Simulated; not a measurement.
# FePt3 (Pm-3m): seeking the equilibrium cell, part 4 of 4

Aim: the volume at which the pressure of FePt3 (Pm-3m) vanishes.

DFT r²SCAN, scalar-relativistic, plane waves, PAW. The steps go on from the part before.

## 7. Volume adjusted, run 6

The input, input.yaml:

```yaml
crystal:
  lattice:
    - [3.8894965115, 0.0, 0.0]
    - [0.0, 3.8894965115, 0.0]
    - [0.0, 0.0, 3.8894965115]
  atoms:
    - { symbol: Fe, position: [0.0, 0.0, 0.0], spin: 3.91 }
    - { symbol: Pt, position: [0.0, 0.5, 0.5] }
    - { symbol: Pt, position: [0.5, 0.0, 0.5] }
    - { symbol: Pt, position: [0.5, 0.5, 0.0] }
basis:
  ecutwfc: 500
  ecutrho_ratio: 4
kpoints:
  mp_grid: { grid: [10, 10, 10] }
hamiltonian:
  xc: r2scan
scf:
  occupations: { method: gaussian, width: 0.05 }
output:
  forces: true
  stress: true
  eigenvalues: true
  populations: true
magnetization:
  spin_polarized: true
```

Launch:

```console
> dft run input.yaml --threads 4 --pin off --max-ram 10240MiB --backend cpu --events-out ev --progress --plain --runs-dir out
```

The program printed:

```text
Warning: RAYON_NUM_THREADS=4 ignored (pool sized by the plan → 4); use --threads N
Engine: dft, x86_64-unknown-linux-gnu
Pseudopotentials: kind: paw
Pseudopotential: Fe, paw, valence charge 16, recommended cutoff 500 eV (meta_gga), Fe.paw
Pseudopotential: Pt, paw, valence charge 18, recommended cutoff 500 eV (meta_gga), Pt.paw
Functional definition: r2SCAN
  parameter k0 = 0.174
  parameter k1 = 0.065
  parameter a1 = 4.9479
  exchange = r2scan_x(k0 = k0, k1 = k1, a1 = a1)
  correlation = r2scan_c
Crystal: 4 atoms, lattice volume = 58.841 Å³
Basis set: ecut = 500 eV, 1503 PW (Γ), exchange–correlation on 120×120×120 points (64 copies of the dense FFT grid, shifted against one another)
Bands: 45, of which v1, the nominal top of the filled ones, is band 35 counted from 1 (34 counted from 0)
Symmetry: 48 space group operations
Space group: Pm-3m (ITA 221), of the structure as read, at distance tolerance 3.9e-5 Å
Magnetic group: BNS 221.92 (UNI 1594), of the structure as read, at distance tolerance 3.9e-5 Å
k-points: 56 of 1000
Non-local potential: Fe, projectors of the file, l = 0: 3, l = 1: 2, l = 2: 3, l = 3: 1
Non-local potential: Pt, projectors of the file, l = 0: 3, l = 1: 2, l = 2: 2, l = 3: 1
PAW form: soft (Blöchl's): semilocal exchange-correlation on the pseudo side does not see the compensation charge
PAW frozen core: Fe, regenerated for the run's functional (the file was generated under x = pbe(κ = 0.804, μ = 0.2195149727645171), c = pbe(β = 0.06672455060314922))
PAW frozen core: Pt, regenerated for the run's functional (the file was generated under x = pbe(κ = 0.804, μ = 0.2195149727645171), c = pbe(β = 0.06672455060314922))
PAW one-centre angular grid: Fe, 590 points (default); XC on 160 Gauss nodes
PAW one-centre angular grid: Pt, 590 points (default); XC on 160 Gauss nodes
Initial density: superposition of atomic densities (chi_scale 0.1, normalization cell)
Starting moments: Σ|m| = 3.91 μB on 1 of 4 sites
Initial wavefunctions: pseudopotential atomic-orbital guess
Functional: x = r2scan, c = r2scan; τ floored in thin density (d = 2e-4 eV/Å³)
SCF iter   1: F=—  HF=-42097.645198 eV  |F-HF|=—  |Δ(HF+E_count)|=         —  Δρ=5.10e-2 (↑2.68e-2 ↓5.10e-2)  dr2=3.08e0  dr2_τ=4.15e-2  dr2_m=1.66e-1  M=4.367 μB ∫|m|=4.436 μB  β_m=1.00  ethr=3.10e-3  ⟨swp⟩=5.8  Hψ=17142  notcnv=0  defer=6
Mixer restart at iter 1: flushing history
preconditioner: auto → Kerker (q_TF=auto, 2.808 Å⁻¹)  [metal: Δε(μ)=0.029 eV  Ē_g=9.685 eV  σ=0.050 eV  W_gap=0.31  n_scr=26 (ndim 8)  ℏωp=29.8 eV  f_vac=0.000  D(μ)=3.58/eV (n_scr^D=32)]
spin=Collinear: Kerker preconditioning applied to the charge; magnetization (m = ρ↑ − ρ↓) channel mixes plain (no charge-response kernel on spin).
SCF iter   2: F=—  HF=-42097.288452 eV  |F-HF|=—  |Δ(HF+E_count)|=   3.57e-1  Δρ=2.85e-2 (↑1.99e-2 ↓2.85e-2)  dr2=1.26e0  dr2_τ=1.74e-2  dr2_m=1.37e-2  M=4.468 μB ∫|m|=4.649 μB  β_m=1.00  ethr=3.10e-3  ⟨swp⟩=2.0  Hψ=6629  notcnv=0  defer=391  κ⁻¹=1.0e0(r=1)
SCF iter   3: F=—  HF=-42097.330985 eV  |F-HF|=—  |Δ(HF+E_count)|=   4.25e-2  Δρ=1.00e-2 (↑9.23e-3 ↓1.00e-2)  dr2=1.64e-1  dr2_τ=2.33e-3  dr2_m=2.05e-3  M=4.659 μB ∫|m|=4.961 μB  β_m=1.00  ethr=1.80e-3  ⟨swp⟩=2.5  Hψ=8263  notcnv=0  defer=391  κ⁻¹=7.9e-2(r=2)
SCF iter   4: F=—  HF=-42097.415117 eV  |F-HF|=—  |Δ(HF+E_count)|=         —  Δρ=5.73e-3 (↑4.95e-3 ↓5.73e-3)  dr2=2.76e-2  dr2_τ=1.03e-3  dr2_m=3.60e-3  M=4.831 μB ∫|m|=5.171 μB  β_m=1.00  ethr=2.35e-4  ⟨swp⟩=2.5  Hψ=8749  notcnv=0  defer=417
Mixer restart at iter 4: flushing history
SCF iter   5: F=—  HF=-42097.413921 eV  |F-HF|=—  |Δ(HF+E_count)|=   1.20e-3  Δρ=3.57e-3 (↑3.56e-3 ↓3.57e-3)  dr2=1.40e-2  dr2_τ=4.96e-4  dr2_m=3.27e-4  M=4.864 μB ∫|m|=5.207 μB  β_m=1.00  ethr=3.94e-5  ⟨swp⟩=2.0  Hψ=6233  notcnv=0  defer=417  κ⁻¹=1.0e0(r=1)
SCF iter   6: F=—  HF=-42097.413330 eV  |F-HF|=—  |Δ(HF+E_count)|=   5.91e-4  Δρ=2.02e-3 (↑1.87e-3 ↓2.02e-3)  dr2=3.29e-3  dr2_τ=1.55e-4  dr2_m=3.50e-4  M=4.867 μB ∫|m|=5.219 μB  β_m=1.00  ethr=2.00e-5  ⟨swp⟩=1.5  Hψ=5727  notcnv=0  defer=421  κ⁻¹=6.9e-2(r=2)
SCF iter   7: F=—  HF=-42097.416950 eV  |F-HF|=—  |Δ(HF+E_count)|=   3.62e-3  Δρ=1.30e-3 (↑1.30e-3 ↓1.30e-3)  dr2=6.66e-4  dr2_τ=8.85e-5  dr2_m=6.03e-4  M=4.804 μB ∫|m|=5.153 μB  β_m=1.00  ethr=4.69e-6  ⟨swp⟩=2.0  Hψ=8493  notcnv=0  defer=421  κ⁻¹=1.3e-2(r=3)
SCF iter   8: F=—  HF=-42097.418808 eV  |F-HF|=—  |Δ(HF+E_count)|=   1.86e-3  Δρ=5.00e-4 (↑5.00e-4 ↓4.75e-4)  dr2=2.19e-4  dr2_τ=7.41e-6  dr2_m=4.07e-5  M=4.709 μB ∫|m|=5.041 μB  β_m=1.00  ethr=9.51e-7  ⟨swp⟩=2.0  Hψ=9311  notcnv=0  defer=421  κ⁻¹=5.1e-3(r=4)
SCF iter   9: F=—  HF=-42097.417863 eV  |F-HF|=—  |Δ(HF+E_count)|=   9.46e-4  Δρ=4.72e-4 (↑3.42e-4 ↓4.72e-4)  dr2=1.68e-4  dr2_τ=5.86e-6  dr2_m=4.12e-5  M=4.703 μB ∫|m|=5.029 μB  β_m=1.00  ethr=3.13e-7  ⟨swp⟩=2.5  Hψ=8354  notcnv=0  defer=421  κ⁻¹=7.9e-4(r=5)
SCF iter  10: F=—  HF=-42097.418227 eV  |F-HF|=—  |Δ(HF+E_count)|=   3.64e-4  Δρ=2.15e-4 (↑1.92e-4 ↓2.15e-4)  dr2=8.19e-5  dr2_τ=1.11e-6  dr2_m=6.70e-7  M=4.742 μB ∫|m|=5.076 μB  β_m=1.00  ethr=2.41e-7  ⟨swp⟩=2.0  Hψ=8955  notcnv=0  defer=421  κ⁻¹=4.2e-4(r=6)
SCF iter  11: F=—  HF=-42097.418323 eV  |F-HF|=—  |Δ(HF+E_count)|=   9.62e-5  Δρ=1.42e-4 (↑1.42e-4 ↓1.27e-4)  dr2=1.49e-5  dr2_τ=4.36e-7  dr2_m=1.25e-6  M=4.781 μB ∫|m|=5.121 μB  β_m=1.00  ethr=1.17e-7  ⟨swp⟩=2.0  Hψ=8964  notcnv=0  defer=421  κ⁻¹=1.2e-4(r=7)
SCF iter  12: F=—  HF=-42097.418276 eV  |F-HF|=—  |Δ(HF+E_count)|=   4.77e-5  Δρ=1.11e-4 (↑1.07e-4 ↓1.11e-4)  dr2=5.99e-6  dr2_τ=5.85e-7  dr2_m=4.02e-6  M=4.776 μB ∫|m|=5.116 μB  β_m=1.00  ethr=2.14e-8  ⟨swp⟩=2.1  Hψ=7626  notcnv=0  defer=421  κ⁻¹=7.3e-5(r=8)
SCF iter  13: F=—  HF=-42097.418297 eV  |F-HF|=—  |Δ(HF+E_count)|=   2.08e-5  Δρ=5.75e-5 (↑3.26e-5 ↓5.75e-5)  dr2=3.16e-6  dr2_τ=4.59e-8  dr2_m=1.83e-7  M=4.768 μB ∫|m|=5.105 μB  β_m=1.00  ethr=8.56e-9  ⟨swp⟩=2.0  Hψ=8962  notcnv=0  defer=421  κ⁻¹=3.1e-5(r=8)
SCF iter  14: F=—  HF=-42097.418301 eV  |F-HF|=—  |Δ(HF+E_count)|=   4.16e-6  Δρ=3.65e-5 (↑3.65e-5 ↓3.44e-5)  dr2=1.51e-6  dr2_τ=3.62e-8  dr2_m=2.88e-7  M=4.765 μB ∫|m|=5.103 μB  β_m=1.00  ethr=4.52e-9  ⟨swp⟩=2.0  Hψ=8616  notcnv=0  defer=421  κ⁻¹=1.6e-4(r=8)
SCF iter  15: F=—  HF=-42097.418302 eV  |F-HF|=—  |Δ(HF+E_count)|=   1.22e-6  Δρ=1.68e-5 (↑1.49e-5 ↓1.68e-5)  dr2=5.21e-7  dr2_τ=4.92e-9  dr2_m=1.76e-8  M=4.764 μB ∫|m|=5.101 μB  β_m=1.00  ethr=2.16e-9  ⟨swp⟩=2.0  Hψ=8689  notcnv=0  defer=421  κ⁻¹=5.3e-5(r=8)
SCF iter  16: F=—  HF=-42097.418302 eV  |F-HF|=—  |Δ(HF+E_count)|=   1.84e-7  Δρ=1.07e-5 (↑9.40e-6 ↓1.07e-5)  dr2=1.15e-7  dr2_τ=3.37e-9  dr2_m=1.78e-8  M=4.764 μB ∫|m|=5.102 μB  β_m=1.00  ethr=7.44e-10  ⟨swp⟩=2.0  Hψ=7993  notcnv=0  defer=421  κ⁻¹=5.2e-5(r=8)
SCF iter  17: F=—  HF=-42097.418302 eV  |F-HF|=—  |Δ(HF+E_count)|=   1.55e-7  Δρ=9.25e-6 (↑5.55e-6 ↓9.25e-6)  dr2=1.52e-7  dr2_τ=7.12e-10  dr2_m=1.05e-8  M=4.765 μB ∫|m|=5.102 μB  β_m=1.00  ethr=1.65e-10  ⟨swp⟩=2.0  Hψ=8962  notcnv=0  defer=421  κ⁻¹=5.0e-5(r=8)
SCF iter  18: F=—  HF=-42097.418302 eV  |F-HF|=—  |Δ(HF+E_count)|=   5.05e-8  Δρ=7.26e-6 (↑5.15e-6 ↓7.26e-6)  dr2=3.03e-8  dr2_τ=1.74e-9  dr2_m=1.20e-8  M=4.765 μB ∫|m|=5.102 μB  β_m=1.00  ethr=1.65e-10  ⟨swp⟩=2.0  Hψ=8590  notcnv=0  defer=421  κ⁻¹=6.7e-5(r=8)
SCF iter  19: F=—  HF=-42097.418302 eV  |F-HF|=—  |Δ(HF+E_count)|=   3.22e-9  Δρ=3.96e-6 (↑1.91e-6 ↓3.96e-6)  dr2=1.76e-8  dr2_τ=1.92e-10  dr2_m=1.08e-9  M=4.765 μB ∫|m|=5.102 μB  β_m=1.00  ethr=4.33e-11  ⟨swp⟩=2.0  Hψ=8489  notcnv=0  defer=421  κ⁻¹=1.7e-4(r=8)
SCF iter  20: F=-42097.418302 eV  HF=-42097.418302 eV  |F-HF|=2.63e-9  |Δ(HF+E_count)|=  3.27e-10  Δρ=2.66e-6 (↑1.22e-6 ↓2.66e-6)  dr2=9.15e-9  dr2_τ=9.24e-11  dr2_m=5.28e-10  M=4.765 μB ∫|m|=5.102 μB  ethr=2.51e-11  ⟨swp⟩=7.6  Hψ=18490  notcnv=0
SCF 1 converged in 20 iterations: F = -42097.418302 eV  dr2 = 9.15e-9
this state was not tested for a lower state beside it, because the mixer in use, unlike msr1, does not test its closes by its own steps (another_mixer; see scf.mixing.algorithm and scf.lower_state_search)
SCF converged after 20 iterations
Magnetization: 4.7648 μB (37.3824 up, 32.6176 down)
Absolute magnetization: 5.1029 μB (∫|ρ↑−ρ↓|, with the PAW one-centre terms)
Spin contamination: 0.1464 ħ² per cell (⟨S²⟩ above its minimum at these occupations)
Per-site moments (μB) at R_I (Å): [(3.5718429269600245, 1.1344943604567665), (0.44529703150393785, 1.1344943604567665), (0.44529703150393757, 1.1344943604567665), (0.44529703150393884, 1.1344943604567665)]
Free energy (F): -42097.418302 eV
Harris-Foulkes:  -42097.418302 eV  (|F-HF|=2.63e-9)
Internal energy: -42097.414360 eV  (E = F + TS)
E sigma→0 (E₀):  -42097.416331 eV
Entropy (-TS):   -0.003942 eV (-0.986 meV/atom)
Fermi energy:    21.671893 eV
--- Per-component energies (eV) ---
  E_band       = -739.078711
  E_kinetic    = 2256.027238
  E_local      = -6677.188068  (includes V_loc(G=0)·N_el)
  E_nonlocal   = 831.995552
  E_hartree    = 2585.047125
  E_xc         = -863.240385
  E_vxc        = -1180.472328  (∫ρ·V_xc dr)
  E_paw        = -29819.964439  (= ΣΔE_a)
  E_vpaw       = -1216.512832  (= ΣTr[D̂ρ^β])
  E_aug_tail   = 0.000735  (compensation charges beyond the density's cutoff)
  E_vtau       = 76.978202  (kinetic-family band-sum trace: ∫τ·v_τ [+ j·A + Jᵃ·Aᵃ] dr)
  E_ewald      = -10409.108160
  E_core_change = -0.983958  (= ΣΔE_core)
  E_smearing   = -0.003942  (= −TS)
  E_closure    = 0.000000  (closes the sum)
  Σ components = -42097.418302   (vs F -42097.418302, Δ=0.00e0)
--- Forces (eV/Å), atoms counted from 1 ---
  atom   1  Fe    -0.00000000    -0.00000000     0.00000000
  atom   2  Pt     0.00000000     0.00000000     0.00000000
  atom   3  Pt     0.00000000    -0.00000000     0.00000000
  atom   4  Pt     0.00000000     0.00000000     0.00000000
  max |Σ_I F_I| component: 9.44e-29 eV/Å
--- Stress (GPa, compression-positive) ---
       -0.016944       0.000000      -0.000000
        0.000000      -0.016944       0.000000
        0.000000       0.000000      -0.016944
  P = ⅓ Tr σ = -0.0169 GPa (-0.169 kbar)
--- Band table (eV; the first three rows and the last of 112) ---
  k-point 0 ↑: bands = ["-79.2031", "-79.1604", "-79.1604", "-72.7090", "-37.3726", "-37.3726", "-37.3726", "-33.0449", "-33.0449", "-33.0449", "-32.8012", "-32.8012", "-32.8012", "-32.6731", "-32.6731", "-32.6731", "11.2661", "14.0907", "14.4135", "14.4135", "14.7155", "14.7155", "14.7155", "17.0739", "17.0739", "17.0739", "18.1916", "18.1916", "19.9439", "19.9439", "19.9439", "20.5003", "20.5003", "21.3910", "21.9101", "21.9101", "21.9101", "23.2449", "23.2449", "23.2449", "30.0884", "30.0884", "31.3124", "32.8220", "32.8220"]
  k-point 1 ↑: bands = ["-79.2022", "-79.1613", "-79.1604", "-72.7090", "-37.3725", "-37.3725", "-37.3725", "-33.0399", "-33.0399", "-33.0365", "-32.8026", "-32.8026", "-32.8015", "-32.6829", "-32.6769", "-32.6769", "11.4022", "14.1788", "14.4617", "14.5070", "14.7658", "14.7925", "14.7925", "17.0117", "17.1234", "17.1234", "18.1261", "18.2106", "19.7042", "19.7042", "19.9282", "20.3585", "20.4824", "21.2715", "21.3772", "21.3772", "21.9105", "22.5958", "23.9655", "23.9655", "30.0373", "30.1808", "31.6875", "32.8940", "32.8940"]
  k-point 2 ↑: bands = ["-79.1995", "-79.1640", "-79.1604", "-72.7090", "-37.3723", "-37.3723", "-37.3723", "-33.0260", "-33.0260", "-33.0118", "-32.8071", "-32.8071", "-32.8025", "-32.7111", "-32.6872", "-32.6872", "11.8003", "14.4151", "14.6003", "14.7697", "14.9131", "15.0216", "15.0216", "16.8317", "17.2625", "17.2625", "17.9390", "18.2692", "19.0855", "19.0855", "19.8891", "19.9536", "20.4136", "20.6460", "20.6460", "20.9477", "21.2266", "21.9114", "25.2086", "25.2086", "29.7295", "29.8982", "32.6694", "32.6694", "33.1184"]
  k-point 55 ↓: bands = ["-78.8368", "-78.8368", "-78.8368", "-67.3883", "-32.7561", "-32.6066", "-32.6066", "-32.6066", "-32.2732", "-32.2732", "-32.2447", "-32.2447", "-32.2447", "-32.0617", "-32.0617", "-32.0617", "14.4020", "14.5739", "14.5739", "14.5739", "17.6871", "17.6871", "17.6871", "18.4896", "18.4896", "18.4896", "19.3607", "19.3607", "20.7637", "20.7637", "20.7637", "21.2471", "21.9824", "21.9824", "21.9824", "22.5655", "22.5655", "22.5655", "23.0244", "23.0244", "27.5415", "27.5415", "27.5415", "29.5261", "37.0567"]
--- Löwdin populations: 4 sites ---
  site symbol       q [e]    m [muB]
     0     Fe     15.2700     3.4907
     1     Pt     18.0102     0.4677
     2     Pt     18.0102     0.4677
     3     Pt     18.0102     0.4677
  spilling = 0.009993 (of n_electrons = 70.000000)
```

Run time: 47 s. Hardware: 4 threads of AMD EPYC (Zen 3), shared host; peak memory 0.74 GiB.

Read off: volume 14.710 Å³/atom, pressure -0.02 GPa, no gap, moments in the atoms' spheres Fe 3.57; Pt 0.45 μB.

## 8. The runs together

```tsv
run	functional	volume (Å³/atom)	pressure (GPa)	energy from the first of its functional (meV/atom)	k mesh
1	PBE	14.423	9.75	0.0	6×6×6
2	PBE	15.360	-5.05	-11.2	6×6×6
3	PBE	15.003	-0.05	-16.9	6×6×6
4	r2SCAN	15.003	-4.58	0.0	10×10×10
5	r2SCAN	14.544	2.84	-2.8	10×10×10
6	r2SCAN	14.710	-0.02	-4.2	10×10×10
```

The functional changes along the chain: a cheaper one finds the volume first.

## 9. Results

This closing draws on all 4 parts. Changes of volume or cell count from the first structure of part 1.

```
              quantity                                                                      value
                volume                                                             14.710 Å³/atom
              pressure                                                                  -0.02 GPa
     conventional cell  a = 3.889 Å, b = 3.889 Å, c = 3.889 Å, α = 90.00°, β = 90.00°, γ = 90.00°
       gap on the mesh                                                               none (metal)
moments in the spheres                                                        Fe 3.57; Pt 0.45 μB
```

**Reading.** The volume went from 14.42 to 14.71 Å³/atom (+2.0 %), where 0.02 GPa is left. Only the order of the starting moments is followed; others weren't tried in this session. Spin–orbit coupling is left out, though the cell holds Pt; in elements this heavy it can shift levels and gaps by tenths of an eV.
